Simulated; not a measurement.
# Al2O3: symmetry broken, then relaxed and further scans, part 2 of 2

This session takes Al2O3 and sets out to break the symmetry and see whether a relaxation comes back and disturb the structure and relax it again.

DFT LDA, scalar-relativistic, plane waves, PAW. Earlier steps stand in the parts before.

### Step 6. The disturbed cell, one point

input.yaml

```yaml
crystal:
  lattice:
    - [1.5766782776, 0.7599717877, 5.7793953322]
    - [-1.2927667122, 0.7524079589, 5.7063503878]
    - [0.1354053149, -1.878855218, 5.7981599027]
  atoms:
    - { symbol: Al, position: [0.9162128044, 0.7742537392, 0.7421081032] }
    - { symbol: Al, position: [0.2643976105, 0.3409897262, 0.2901912732] }
    - { symbol: O, position: [0.9324917031, 0.9565112908, 1.0066923055] }
    - { symbol: O, position: [0.4064203648, 0.424105365, 0.4430831934] }
    - { symbol: O, position: [0.1774764971, 0.2011388589, 0.2149241047] }
basis:
  ecutwfc: 420
kpoints:
  mp_grid: { grid: [12, 12, 12] }
hamiltonian:
  xc: lda
scf:
  occupations: { method: gaussian, width: 0.05 }
output:
  forces: true
  stress: true
  eigenvalues: true
```

Launch:

```
$ dft run input.yaml --threads 1 --pin off --max-ram 2560MiB --backend cpu --events-out ev --progress --plain --runs-dir out
```

Output, shortened:

```text
Warning: RAYON_NUM_THREADS=1 ignored (pool sized by the plan → 1); use --threads N
[...]
Pseudopotentials: kind: paw
Pseudopotential: Al, paw, valence charge 3, recommended cutoff 420 eV (normal), Al.paw
Pseudopotential: O, paw, valence charge 6, recommended cutoff 420 eV (normal), O.paw
Functional definition: SPW92
[...]
Crystal: 5 atoms, lattice volume = 43.515 Å³
Basis set: ecut = 420 eV, 831 PW (Γ), FFT grids on a1−a2, a2−a3, a2
Bands: 17, of which v1, the nominal top of the filled ones, is band 12 counted from 1 (11 counted from 0)
Symmetry: 1 space group operations
Space group: P1 (ITA 1), of the structure as read, at distance tolerance 3.5e-5 Å
k-points: 868 of 1728 (time reversal used)
[...]
SCF iter   1: F=—  HF=-2697.479421 eV  |F-HF|=—  |Δ(HF+E_count)|=         —  Δρ=1.49e-2  dr2=8.75e-2  ethr=1.77e-3  ⟨swp⟩=5.9  Hψ=87072  notcnv=0
[...]
SCF iter   6: F=-2697.452143 eV  HF=-2697.452143 eV  |F-HF|=7.38e-9  |Δ(HF+E_count)|=   9.91e-9  Δρ=5.60e-6  dr2=9.64e-9  ethr=3.37e-10  ⟨swp⟩=2.1  Hψ=50027  notcnv=0
[...]
SCF converged after 6 iterations
Free energy (F): -2697.452143 eV
[...]
E sigma→0 (E₀):  -2697.452143 eV
Fermi energy:    9.988057 eV
[...]
--- Forces (eV/Å), atoms counted from 1 ---
  atom   1  Al    -3.58286924    -3.22068822     0.36199039
  atom   2  Al     4.35128835    -4.43501186     2.43581976
  atom   3  O     -4.48351646     5.15976146     1.74759870
  atom   4  O      3.50594250     1.46496689    -3.27612308
  atom   5  O      0.20916487     1.03097468    -1.26929235
[...]
--- Stress (GPa, compression-positive) ---
       53.588949      -6.240639     -16.714241
       -6.240639       3.859902       7.350920
      -16.714241       7.350920      21.867826
  P = ⅓ Tr σ = 26.4389 GPa (264.389 kbar)
--- Band table (eV; the first three rows and the last of 868) ---
  k-point 0: bands = ["-12.3350", "-10.2920", "-8.8204", "2.5014", "3.2105", "3.4362", "3.8016", "5.2264", "6.0692", "6.8355", "7.2227", "7.8218", "12.1543", "15.3781", "15.7479", "19.9074"]
[...]
```

It took 2.4 min on 1 thread of AMD EPYC (Zen 3), shared host; peak memory 0.87 GiB.

### Step 7. The disturbance

Cell sheared at random, sigma 0.1, atoms nudged by 0.01 Å. Displacements in the unstrained cell, with the mean shift removed:

```
atom  ux (Å)  uy (Å)  uz (Å)
 Al1  -0.009   0.006  -0.001
 Al2   0.012  -0.008  -0.011
  O3   0.008  -0.010   0.001
  O4  -0.001   0.014   0.009
  O5  -0.009  -0.003   0.003
```

Strain (xx, yy, zz, yz, xz, xy; engineering shear): (0.0161, 0.0892, -0.1052, -0.1186, 0.0322, -0.1760).

### Step 8. The disturbed cell, one point

input.yaml

```yaml
crystal:
  lattice:
    - [1.5343643479, 0.4689706835, 5.0891511994]
    - [-1.501889207, 0.731922546, 5.0409961368]
    - [0.2439605634, -2.2181547088, 5.2185392702]
  atoms:
    - { symbol: Al, position: [0.8049044128, 0.8111772932, 0.8047559636] }
    - { symbol: Al, position: [0.3084279807, 0.3006088357, 0.3089903947] }
    - { symbol: O, position: [0.9727137029, 0.9673970213, 0.9755996593] }
    - { symbol: O, position: [0.4207930222, 0.4215574524, 0.4128568235] }
    - { symbol: O, position: [0.1901598615, 0.1962583774, 0.1947961389] }
basis:
  ecutwfc: 420
kpoints:
  mp_grid: { grid: [12, 12, 12] }
hamiltonian:
  xc: lda
scf:
  occupations: { method: gaussian, width: 0.05 }
output:
  forces: true
  stress: true
  eigenvalues: true
```

Launch:

```
$ dft run input.yaml --threads 1 --pin off --max-ram 2560MiB --backend cpu --events-out ev --progress --plain --runs-dir out
```

Output, shortened:

```text
Warning: RAYON_NUM_THREADS=1 ignored (pool sized by the plan → 1); use --threads N
[...]
Pseudopotentials: kind: paw
Pseudopotential: Al, paw, valence charge 3, recommended cutoff 420 eV (normal), Al.paw
Pseudopotential: O, paw, valence charge 6, recommended cutoff 420 eV (normal), O.paw
Functional definition: SPW92
[...]
Crystal: 5 atoms, lattice volume = 43.315 Å³
Basis set: ecut = 420 eV, 837 PW (Γ), FFT grids on a1−a3, −a1+a2, a2
Bands: 17, of which v1, the nominal top of the filled ones, is band 12 counted from 1 (11 counted from 0)
Symmetry: 1 space group operations
Space group: P1 (ITA 1), of the structure as read, at distance tolerance 3.5e-5 Å
k-points: 868 of 1728 (time reversal used)
[...]
SCF iter   1: F=—  HF=-2697.602089 eV  |F-HF|=—  |Δ(HF+E_count)|=         —  Δρ=1.61e-2  dr2=9.81e-2  ethr=1.77e-3  ⟨swp⟩=6.0  Hψ=85266  notcnv=0
[...]
SCF iter   6: F=-2697.573007 eV  HF=-2697.573007 eV  |F-HF|=2.28e-9  |Δ(HF+E_count)|=   1.35e-9  Δρ=3.83e-6  dr2=3.75e-9  ethr=3.40e-10  ⟨swp⟩=2.0  Hψ=49006  notcnv=0
[...]
SCF converged after 6 iterations
Free energy (F): -2697.573007 eV
[...]
E sigma→0 (E₀):  -2697.573007 eV
Fermi energy:    10.058132 eV
[...]
--- Forces (eV/Å), atoms counted from 1 ---
  atom   1  Al     0.08062416    -0.13845064     0.61725408
  atom   2  Al    -2.31745720    -1.27149941     0.01430692
  atom   3  O      3.76531957     2.10747944    -0.08188595
  atom   4  O     -1.53831270    -0.60137114     1.21290010
  atom   5  O      0.00983975    -0.09617406    -1.76256057
[...]
--- Stress (GPa, compression-positive) ---
       11.676301      19.805420      -0.163745
       19.805419     -20.532433      20.116937
       -0.163744      20.116938      44.434390
  P = ⅓ Tr σ = 11.8594 GPa (118.594 kbar)
--- Band table (eV; the first three rows and the last of 868) ---
  k-point 0: bands = ["-11.6397", "-8.9871", "-8.7746", "2.7791", "4.0058", "4.6131", "4.8445", "5.2798", "5.4908", "6.1026", "7.0888", "8.3454", "11.6592", "15.1401", "15.6503", "18.6179"]
[...]
```

It took 2.2 min on 1 thread of AMD EPYC (Zen 3), shared host; peak memory 0.87 GiB.

### Step 9. Relaxation of the disturbed structure

input.yaml: that of step 8 with these lines changed.

```diff
@@ -23 +23,5 @@
   eigenvalues: true
+relax:
+  adjacent_minimum: "off"
+  f_tol: 0.01
+  max_steps: 80
```

Launch:

```
$ dft run input.yaml --threads 1 --pin off --max-ram 2560MiB --backend cpu --events-out ev --progress --plain --runs-dir out
```

Output, shortened:

```text
Warning: output.stress: scf.convergence.dr2_threshold = 1e-7 eV (the SCF's general default) is looser than the 5e-10 eV advised for a printed stress (1e-10 eV for each atom of the cell: 5). What an SCF threshold leaves in a stress goes as its square root, and in the free energy as the [...]
Warning: RAYON_NUM_THREADS=1 ignored (pool sized by the plan → 1); use --threads N
[...]
Pseudopotentials: kind: paw
Pseudopotential: Al, paw, valence charge 3, recommended cutoff 420 eV (normal), Al.paw
Pseudopotential: O, paw, valence charge 6, recommended cutoff 420 eV (normal), O.paw
Functional definition: SPW92
[...]
Crystal: 5 atoms, lattice volume = 43.315 Å³
Basis set: ecut = 420 eV, 837 PW (Γ), FFT grids on a1−a3, −a1+a2, a2
Bands: 17, of which v1, the nominal top of the filled ones, is band 12 counted from 1 (11 counted from 0)
Symmetry: 1 space group operations
Space group: P1 (ITA 1), of the structure as read, at distance tolerance 3.5e-5 Å
k-points: 868 of 1728 (time reversal used)
[...]
  atom   4  O     -0.00007822     0.00014105     0.00063211
  atom   5  O     -0.00019449    -0.00051493    -0.00039212
[...]
--- Stress (GPa, compression-positive) ---
        7.780306      -3.393328      -4.453404
       -3.393329     -10.520718      17.941506
       -4.453404      17.941506      31.162137
  P = ⅓ Tr σ = 9.4739 GPa (94.739 kbar)
--- Band table (eV; the first three rows and the last of 868) ---
  k-point 0: bands = ["-11.7868", "-9.2113", "-8.6453", "2.8257", "3.5942", "3.9137", "4.7990", "5.2228", "5.7028", "6.0170", "7.4871", "7.9633", "12.0750", "15.5688", "16.1399", "18.0613", "19.2279"]
[...]
--- Relaxed structure (6 steps of the walk, 6 accepted, 0 SCFs on fresh bases) ---
  F+E_penalty+E_count = -2698.22642914 eV   max|allowed force component| = 6.821e-4 eV/Å
  atoms:
    - { symbol: Al, position: [0.8210680254483128, 0.759957230316595, 0.8734592985401906] }
    - { symbol: Al, position: [0.333677770358718, 0.3133726983179128, 0.2751792812670746] }
    - { symbol: O, position: [1.046374458977872, 0.93466368650469, 0.9072079404421886] }
    - { symbol: O, position: [0.33421326700232856, 0.48915923459290755, 0.42979523350156396] }
    - { symbol: O, position: [0.16166545831276927, 0.19984613026789466, 0.2113572262489829] }
```

Run time: 17 min. Hardware: 1 thread of AMD EPYC (Zen 3), shared host; peak memory 0.94 GiB.

Relaxation path:

```
step  E - E(step 1) (eV/cell)  largest force component (eV/Å)
   1                   0.0000                          3.7653
   2                  -0.3030                          2.2715
   3                  -0.6241                          0.3536
   4                  -0.6522                          0.1097
   5                  -0.6534                          0.0195
   6                  -0.6534                          0.0007
```

Step 1 is the start.

### Step 10. Outcome

This closing draws on all 2 parts.

| quantity | value |
| --- | --- |
| cost of the disturbance (symmetry broken, then relaxed, step 7) | 355.4 meV/atom |
| end of the relaxation, from the reference (symmetry broken, then relaxed, step 7) | +224.8 meV/atom |
| final space group (symmetry broken, then relaxed, step 7) | P1 (tolerance 0.05 Å; reference R3m) |

In words: Symmetry broken, then relaxed, step 7: it ends 224.8 meV/atom above the reference, since the strained cell was held fixed.
